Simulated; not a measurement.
Molecular dynamics of Ba3Ti3HO9F

The input (input.yaml):

```yaml
accuracy: low
crystal:
  lattice:
    - [5.656571, 0.0, 0.0]
    - [-2.828286, 4.913606, 0.0]
    - [0.0, 0.0, 16.740301]
  atoms:
    - { symbol: Ba, position: [0.0, 0.0, 0.0597361] }
    - { symbol: Ti, position: [0.3388478, 0.6776956, 0.1263273] }
    - { symbol: O, position: [0.4946505, 0.9893011, 0.0619466] }
    - { symbol: O, position: [0.4949849, 0.4899698, 0.0618084] }
    - { symbol: O, position: [0.9949849, 0.4899698, 0.0618084] }
    - { symbol: Ba, position: [0.67028446, 0.338596, 0.168801] }
    - { symbol: Ti, position: [-0.00407046, -0.00693726, 0.26258367] }
    - { symbol: O, position: [0.16027185, 0.31733922, 0.21383192] }
    - { symbol: O, position: [0.16307539, 0.83116086, 0.2120599] }
    - { symbol: O, position: [0.66792965, 0.82970923, 0.21196274] }
    - { symbol: Ba, position: [0.33153804, 0.6579322, 0.32838532] }
    - { symbol: Ti, position: [0.66738079, 0.32441309, 0.3877332] }
    - { symbol: O, position: [0.83068476, 0.65420152, 0.35183956] }
    - { symbol: O, position: [0.83188257, 0.15611336, 0.35340151] }
    - { symbol: O, position: [0.30538724, 0.14271917, 0.35457268] }
    - { symbol: F, position: [0.40636978, 0.19613199, 0.48528771] }
    - { symbol: H, position: [0.28950758, 0.13693726, 0.42205926] }
basis:
  ecutwfc: 420.0
kpoints:
  mp_grid: { grid: [2, 2, 1] }
hamiltonian:
  xc: lda
  pseudopotentials: { kind: paw, paw: { folder: soft_1 } }
scf:
  occupations: { method: fermi_dirac, width: 0.02 }
  lower_state_search: "off"
  max_iter: 96
md:
  timestep: 0.75
  n_steps: 130
  ensemble: nvt_nose_hoover
  temperature: 700.0
  initial_velocities: zero
  seed: 717483
  nose_hoover: { tau: 100.0, chain_length: 1 }
  constraints: [{ sites: [0, 1, 2, 3, 4] }]
```

Run as:

```bash
$ dft run input.yaml --threads 1 --pin off --max-ram 3072MiB --backend cpu --events-out ev --progress --plain --runs-dir out
```

It starts from a partly relaxed structure (largest force component 1.00 eV/Å).

Output, in part (step lines):

```
md step     0: t =     0.00 fs  T =     0.0 K  F+E_penalty+E_count = -30516.36822844 eV  E_kin = 0.000000 eV  conserved = -30516.36822844 eV  (22 SCF iters)
md step     1: t =     0.75 fs  T =     3.0 K  F+E_penalty+E_count = -30516.37291404 eV  E_kin = 0.004650 eV  conserved = -30516.36826389 eV  (8 SCF iters)
md step     2: t =     1.50 fs  T =    11.6 K  F+E_penalty+E_count = -30516.38641401 eV  E_kin = 0.018056 eV  conserved = -30516.36836000 eV  (9 SCF iters)
md step     3: t =     2.25 fs  T =    25.0 K  F+E_penalty+E_count = -30516.40720646 eV  E_kin = 0.038725 eV  conserved = -30516.36849226 eV  (10 SCF iters)
md step     4: t =     3.00 fs  T =    41.6 K  F+E_penalty+E_count = -30516.43316888 eV  E_kin = 0.064565 eV  conserved = -30516.36863479 eV  (10 SCF iters)
md step     5: t =     3.75 fs  T =    60.1 K  F+E_penalty+E_count = -30516.46197330 eV  E_kin = 0.093271 eV  conserved = -30516.36877215 eV  (4 SCF iters)
md step     6: t =     4.50 fs  T =    79.0 K  F+E_penalty+E_count = -30516.49134890 eV  E_kin = 0.122584 eV  conserved = -30516.36889950 eV  (4 SCF iters)
md step     7: t =     5.25 fs  T =    97.0 K  F+E_penalty+E_count = -30516.51920354 eV  E_kin = 0.150425 eV  conserved = -30516.36900902 eV  (5 SCF iters)
[... lines left out ...]
md step   130: t =    97.50 fs  T =   877.7 K  F+E_penalty+E_count = -30517.32738819 eV  E_kin = 1.361473 eV  conserved = -30516.36941574 eV  (10 SCF iters)
```

The steps, from the saved trajectory:

```
time (fs)  T (K)  potential energy less start (eV)  conserved less start (meV/atom)
        0      0                             0.000                             0.00
        3     42                            -0.065                            -0.02
        6    113                            -0.176                            -0.05
        9    155                            -0.240                            -0.03
       12    189                            -0.291                            -0.03
       15    232                            -0.355                            -0.03
       18    284                            -0.433                            -0.02
       21    345                            -0.523                            -0.05
       24    382                            -0.575                            -0.04
       27    385                            -0.573                            -0.05
       30    345                            -0.505                            -0.05
       33    298                            -0.425                             0.00
       36    324                            -0.459                            -0.02
       39    415                            -0.592                            -0.05
       42    500                            -0.713                            -0.05
       45    538                            -0.759                            -0.07
       48    514                            -0.709                            -0.04
       51    469                            -0.626                            -0.03
       54    426                            -0.548                            -0.04
       57    386                            -0.474                            -0.01
       60    377                            -0.449                            -0.03
       63    397                            -0.468                            -0.01
       66    460                            -0.552                            -0.01
       69    559                            -0.690                            -0.04
       72    652                            -0.814                            -0.03
       75    713                            -0.886                            -0.07
       78    697                            -0.837                            -0.06
       81    629                            -0.709                            -0.01
       84    599                            -0.643                            -0.02
       87    644                            -0.691                             0.00
       90    754                            -0.837                            -0.03
       93    860                            -0.975                            -0.07
       96    889                            -0.991                            -0.04
```

All steps were run. The conserved energy stayed within 0.074 meV per atom of its start (net change -0.07 meV per atom), so the integration is sound. The mean temperature of the second half is 15 % below the set value. A run of 0.098 ps of so small a system gives no equilibrium averages. Limits of this set-up: coarse k mesh, thin slab, slab without dipole correction, no dispersion correction for a molecule that may bind weakly, PAW files made for another functional, low accuracy level.

Mean squared displacements from the first frame to the last: Ba 0.00 Å², Ti 0.02 Å², O 0.02 Å², F 2.85 Å², H 0.60 Å².

Last frame:

```xyz
17
Lattice="5.6566 0.0000 0.0000 -2.8283 4.9136 0.0000 0.0000 0.0000 16.7403" Properties=species:S:1:pos:R:3
Ba 0.000 0.000 1.000
Ti 0.000 3.330 2.115
O 0.000 4.861 1.037
O 1.414 2.408 1.035
O 4.242 2.408 1.035
Ba 2.821 1.651 2.783
Ti -0.095 -0.066 4.385
O -0.086 1.488 3.567
O -1.547 4.067 3.550
O 1.352 4.043 3.567
Ba -0.040 3.203 5.495
Ti 2.843 1.577 6.680
O 2.786 3.115 5.877
O 4.168 0.766 5.899
O 1.223 0.649 6.197
F 3.158 1.798 8.514
H 0.579 0.344 6.867
```

Run time: 15 min on 1 thread of Arm Neoverse V1, on a shared host, peak memory 0.73 GiB.
